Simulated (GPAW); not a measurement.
# SbPb (Cmmm) in GPAW: single point with LDA

Aim: the single point of SbPb with LDA.

Everything below comes from runs of GPAW 26.7.0. Logs are shortened: lines on timing, memory, paths and dates and some standing lists are left out, and cuts for length are marked. The log counts tension as positive stress, the text compression.

## (1) The structure

Symmetry: Cmmm, No. 65, orthorhombic system. Conventional cell: a = 4.152 Å, b = 5.361 Å, c = 5.453 Å, α = 90.00°, β = 90.00°, γ = 90.00°. Pb (site symmetry mmm) has 4 Pb at 3.39 Å and 8 Sb at 3.43 to 3.82 Å as nearest neighbours. Around Sb (site symmetry mmm) lie 4 Sb at 3.39 Å and 8 Pb at 3.43 to 3.82 Å.

The cell comes from a database or a generator and needn't be the stable form of this composition.

## (2) Single point, LDA

The input, run.py:

```python
from ase import Atoms
from ase.dft.bandgap import bandgap
from ase.io import write
from ase.units import GPa
from gpaw import GPAW, PW

atoms = Atoms(['Pb', 'Sb'],
              cell=[[2.075821, -2.680329, 0.0],
                    [2.075821, 2.680329, 0.0],
                    [0.0, 0.0, 5.453475]],
              scaled_positions=[[0.0, 0.0, 0.0],
                                [0.5, 0.5, 0.5]],
              pbc=True)

calc = GPAW(mode=PW(600),
            xc='LDA',
            kpts={'size': (8, 8, 5), 'gamma': True},
            occupations={'name': 'methfessel-paxton', 'order': 0, 'width': 0.02},
            nbands=25,
            convergence={'density': 1e-05, 'energy': 1e-05},
            maxiter=150,
            txt='gpaw.txt')
atoms.calc = calc
energy = atoms.get_potential_energy()
forces = atoms.get_forces()
stress = atoms.get_stress()
calc.write('gs.gpw')
write('result.traj', atoms)
print(f'Energy: {energy:.6f} eV')
print('Forces (eV/A):')
print(forces.round(4))
print('Stress (GPa):', (stress / GPa).round(3))
print('Fermi level:', round(calc.get_fermi_level(), 4), 'eV')
print(f'Gap: {bandgap(calc)[0]:.4f} eV, direct: {bandgap(calc, direct=True)[0]:.4f} eV')
```

Potentials or basis: the program's PAW data sets (release 1.2.1) made for this functional, pw.

Started as:

```console
$ OMP_NUM_THREADS=1 python run.py
```

gpaw.txt:

```text
__  _  _
 | _ |_)|_||  |
 |__||  | ||/\| - 26.7.0

Input parameters:
  mode=PW(ecut=600.0),
  convergence={'density': 1e-05, 'energy': 1e-05},
  kpts=MonkhorstPack(size=(8, 8, 5), gamma=True),
  maxiter=150,
  nbands=25,
  occupations=Occupations(name='methfessel-paxton', order=0, width=0.02),
  xc=XC(name='LDA')

Diagonalizing LCAO Hamiltonian
Converting LCAO to pw mode

            Sb

       Pb

Atoms  # Å, Bohr magnetons
|   | symbol |        x |        y |        z |    initial magnetic moments |
|---|--------|----------|----------|----------|-----------------------------|
| 0 |     Pb | 0.000000 | 0.000000 | 0.000000 | ( 0.0000,  0.0000,  0.0000) |
| 1 |     Sb | 2.075821 | 0.000000 | 2.726738 | ( 0.0000,  0.0000,  0.0000) |

Unit cell  # Å
| periodic |        x |         y |        z |  lengths |     angles |
|----------|----------|-----------|----------|----------|------------|
|      yes | 2.075821 | -2.680329 | 0.000000 | 3.390162 |  90.000000 |
|      yes | 2.075821 |  2.680329 | 0.000000 | 3.390162 |  90.000000 |
|      yes | 0.000000 |  0.000000 | 5.453475 | 5.453475 | 104.486943 |

Number of symmetries: 8
Symmetry operations  # r_c * U_cc + t_c -> r_c
|   | kind |            matrix            |
|---|------|------------------------------|
| 0 |  E   |  1, 0, 0,  0, 1, 0,  0, 0, 1 |
| 1 |  σ   |  1, 0, 0,  0, 1, 0,  0, 0,-1 |
| 2 |  σ   |  0, 1, 0,  1, 0, 0,  0, 0, 1 |
| 3 |  C2  |  0, 1, 0,  1, 0, 0,  0, 0,-1 |
| 4 |  σ   |  0,-1, 0, -1, 0, 0,  0, 0, 1 |
| 5 |  C2  |  0,-1, 0, -1, 0, 0,  0, 0,-1 |
| 6 |  C2  | -1, 0, 0,  0,-1, 0,  0, 0, 1 |
| 7 |  i   | -1, 0, 0,  0,-1, 0,  0, 0,-1 |

BZ-sampling:
  Number of BZ points: 320
  Number of IBZ points: 63

  Monkhorst-Pack size: [8, 8, 5]
  Monkhorst-Pack shift: [0.0625, 0.0625, 0.0]

K-points  # in reciprocal-cell coordinates
|     |                                coordinates |     weight |
|-----|--------------------------------------------|------------|
|   0 | (  0.00000000,   0.00000000,   0.00000000) | 0.00312500 |
|   1 | (  0.00000000,   0.00000000,   0.20000000) | 0.00625000 |
|   2 | (  0.00000000,   0.00000000,   0.40000000) | 0.00625000 |
|   3 | (  0.12500000,  -0.12500000,   0.00000000) | 0.00625000 |
|   4 | (  0.12500000,  -0.12500000,   0.20000000) | 0.01250000 |
|   5 | (  0.12500000,  -0.12500000,   0.40000000) | 0.01250000 |
|   6 | (  0.12500000,   0.00000000,   0.00000000) | 0.01250000 |
|   7 | (  0.12500000,   0.00000000,   0.20000000) | 0.02500000 |
|   8 | (  0.12500000,   0.00000000,   0.40000000) | 0.02500000 |
|   9 | (  0.12500000,   0.12500000,   0.00000000) | 0.00625000 |
| ... |                                            |            |
|  62 | (  0.50000000,   0.50000000,   0.40000000) | 0.00625000 |

Plane wave coefficients: 2038
Cutoff: 600.0 eV

Spin-components: 1 (collinear spins)
Bands:           25
Projectors:      12
Spin-degeneracy: 2
Datatype:        complex128

Parallelization:
  kpt:    1
  domain: 1
  band:   1

Density:
  Valence electrons: 29.0
  Components: 1
  Grid points: [20 20 32]
  Charge: 0.0  # |e|

Potential:
  Grid points: [20 20 32]

species:
  Pb:
    name:    Lead
    Z:       82.0
    valence: 14
    core:    68
    charge:  0.0  # [|e|]
    compensation charges:
      type: gauss
      rc: 0.38  # [Å]
      lmax: 2
    cutoffs:
      filter: 2.36  # [Å]
      core: 2.43  # [Å]
    projectors
    | kind |    occ | energy [eV] | rcut [Å] |
    |------|--------|-------------|----------|
    |   6s |  2.000 |     -12.249 |    1.259 |
    |   6p |  2.000 |      -3.713 |    1.275 |
    |   5d | 10.000 |     -21.326 |    1.217 |
    |    s |        |      14.962 |    1.259 |
    |    p |        |      23.498 |    1.275 |
    |    d |        |       5.885 |    1.217 |

    Using partial waves for Pb as LCAO basis

  Sb:
    name:    Antimony
    Z:       51.0
    valence: 15
    core:    36
    charge:  0.0  # [|e|]
    compensation charges:
      type: gauss
      rc: 0.36  # [Å]
      lmax: 2
    cutoffs:
      filter: 2.23  # [Å]
      core: 2.23  # [Å]
    projectors
    | kind |    occ | energy [eV] | rcut [Å] |
    |------|--------|-------------|----------|
    |   5s |  2.000 |     -13.069 |    1.154 |
    |   5p |  3.000 |      -4.994 |    1.233 |
    |   4d | 10.000 |     -33.564 |    1.196 |
    |    s |        |      14.142 |    1.154 |
    |    p |        |      22.217 |    1.233 |
    |    d |        |      -6.353 |    1.196 |

    Using partial waves for Sb as LCAO basis

Reference energy: -743103.369937  # eV

eigensolver:
  PPCG
  Converge bands: occupied
  niter=2

density mixing:
  MSR1-Mixer
  Pratt-step length: 0.05
  Maximum mixing coefficient: 0.75
  Old densities: 10
  SVD Regularization: 0.005
  Good broyden scale: 1.0
  Trust region scale: 1.0
  Backstep threshold: 4.0
  History deletion threshold: 6.0
  Fourier metric: weight=20.0, sigma=0.015

occupation numbers:
  Methfessel-Paxton:
    width: 0.0200  # eV
    order: 0

poisson solver:
  ecut: 4800.0  # eV

xc functional:
  name: None

convergence criteria:
- Maximum integral of absolute [dens]ity change: 1e-05 electrons / valence electron
- Maximum [total energy] change in last 3 cyles: 1e-05 eV / valence electron
- Maximum integral of absolute [eigenst]ate change: 4e-08 eV^2 / valence electron
maximum number of iterations: 150

SCF iterations
|iter     | |      energy | eigst |  dens |
|---------|-|-------------|-------|-------|
|iter:   1| |   -9.409393 | +0.12 |       |
|iter:   2| |   -9.407410 | -2.08 | -1.78 |
|iter:   3| |   -9.380919 | -2.66 | -1.81 |
|iter:   4| |   -9.376069 | -3.35 | -2.23 |
|iter:   5| |   -9.376094 | -4.80 | -2.77 |
|iter:   6| |   -9.376069c| -5.46 | -3.13 |
|iter:   7| |   -9.376073c| -6.44 | -3.64 |
|iter:   8| |   -9.376071c| -7.34 | -4.20 |
|iter:   9| |   -9.376071c| -7.70c| -4.98 |
|iter:  10| |   -9.376071c| -8.34c| -5.51c|

Converged in 10 steps
Energy contributions relative to reference atoms: (reference = -743103.369937)

Energy contributions:
  Kinetic:           0.499604
  Coulomb:          -2.304748
  Zero:              0.175614
  External:          0.000000
  Xc:               -7.746264
  Entropy:          -0.000553
  Spinorbit:         0.000000
  ----------------------------
  Free energy:      -9.376348
  Extrapolated:     -9.376071

dipole moment: (-17.605824, -0.000000, -23.126494)  # |e|*Ang

Fermi level: 6.824
Eigenvalues  # (at kpt = [0.000, 0.000, 0.000])
| band index |      eig [eV] | occ [0-2] |
|------------|---------------|-----------|
|          0 |       -22.162 |     2.000 |
|        ... |               |           |
|          5 |       -10.359 |     2.000 |
|          6 |       -10.258 |     2.000 |
|          7 |       -10.094 |     2.000 |
|          8 |       -10.048 |     2.000 |
|          9 |       -10.039 |     2.000 |
|         10 |        -5.083 |     2.000 |
|         11 |        -1.344 |     2.000 |
|         12 |         2.408 |     2.000 |
|         13 |         8.498 |     0.000 |
|         14 |         9.862 |     0.000 |
|         15 |        12.725 |     0.000 |
|         16 |        12.921 |     0.000 |
|         17 |        13.063 |     0.000 |
|         18 |        13.268 |     0.000 |
|         19 |        13.851 |     0.000 |
|         20 |        17.744 |     0.000 |
|        ... |               |           |
|         24 |        18.731 |     0.000 |

No gap
No difference between direct/indirect transitions

Forces  # eV/Ang
|       x |       y |       z |
|---------|---------|---------|
| 0.00000 | 0.00000 | 0.00000 |  # Pb   0
| 0.00000 | 0.00000 | 0.00000 |  # Sb   1

Stress tensor  # eV/Ang^3
|        x |        y |        z |
|----------|----------|----------|
| 0.030902 | 0.000000 | 0.000000 |
| 0.000000 | 0.035647 | 0.000000 |
| 0.000000 | 0.000000 | 0.025835 |

# Writing to gs.gpw (mode='')
```

It took 31 s on 1 thread of AMD EPYC 7R43 (Zen 3), shared host; peak memory 0.22 GiB.

Results:

```yaml
Free_energy: -9.3763 eV
Pressure: -4.9 GPa
Band_gap_on_the_k_mesh: none (metal or under the smearing width)
```

Levels at points of the mesh, in eV from the Fermi level:
```csv
k point,band 11,band 12,band 13,band 14,band 15,band 16,band 17,band 18,band 19,band 20
"(0.00, 0.00, 0.00)",-11.91,-8.17,-4.42,1.67,3.04,5.90,6.10,6.24,6.44,7.03
"(0.50, 0.00, 0.00)",-9.04,-8.47,-2.93,-2.23,-1.04,-0.22,2.96,4.56,9.21,10.13
"(0.50, 0.50, 0.00)",-8.03,-5.76,-4.39,-2.08,-0.73,-0.64,1.88,3.54,3.68,4.29
```
